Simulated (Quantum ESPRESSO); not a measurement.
MoS2 in Quantum ESPRESSO: the effect of Hubbard term

The system is MoS2.

```xyz
3
Lattice="1.5855 0.9154 6.1150 -1.5855 0.9154 6.1150 0.0000 -1.8308 6.1150" Properties=species:S:1:pos:R:3 pbc="T T T"
Mo    0.0000    0.0000    0.0000
S     0.0000    0.0000   13.7587
S     0.0000    0.0000    4.5862
```

Measurements of this composition are mostly on another form, of space group No. 194.

Alike in all runs:

* Program: Quantum ESPRESSO 7.5
* Task: single point
* Functional: PBEsol
* Potentials or basis: PseudoDojo 0.4.1 SR PBEsol standard
* Cutoff: 1088 eV
* Density cutoff: 4354 eV
* k mesh: 7 × 7 × 7
* Occupations: gaussian, width 0.05 eV
* Spin: collinear spin, ferromagnetic start
* Starting moments: [2.0, 0.0, 0.0] μB
* Hubbard projectors: ortho-atomic
* Double: 1
* Start of the occupations: atomic
* Moments locked: none
* Magnetic state asked for: fm
* Formal shell electrons: 1 d2

| Hubbard term | pressure (GPa) | moment (μB) | largest force (eV/Å) |
| --- | --- | --- | --- |
| none | 3.2 | 0.00 | 0.78 |
| Mo d U = 1 eV | 3.1 | 0.00 | 0.77 |
| Mo d U = 2 eV | 3.0 | 0.01 | 0.76 |
| Mo d U = 3 eV | 3.0 | 0.15 | 0.74 |
| Mo d U = 4 eV | 10.6 | 1.45 | 1.07 |
| Mo d U = 6 eV | ? | ? | ? |
| Mo d U = 8 eV | 25.2 | 2.12 | 1.92 |

Task: What does the run with Hubbard term Mo d U = 6 eV give?

Result: Pressure 20.0 GPa; moment 2.08 μB; largest force 1.48 eV/Å.

Worked out: A parabola through the other rows of the pressure, of slope 4.4 GPa per eV there, gives 15.1 GPa, against the run's 20.0. The moment follows no smooth curve through the other rows. A parabola through the other rows of the largest force, of slope 0.24 eV/Å per eV there, gives 1.35 eV/Å, against the run's 1.48.

Caveats: the cell's inner coordinates are idealised or old, which leaves forces on the atoms.

Wall time of the runs with 3 atoms in the input: PBEsol single point, 3.4 min; PBEsol+U single point (6 runs), 3.7 to 5.3 min each. They ran on 2 MPI ranks of Arm Neoverse V2. Launch command: `OMP_NUM_THREADS=1 mpirun -n 2 pw.x -nk 2 -in pw.in > pw.out`. Each time covers all that its run computed. The hosts were shared with other jobs, which can slow a run.
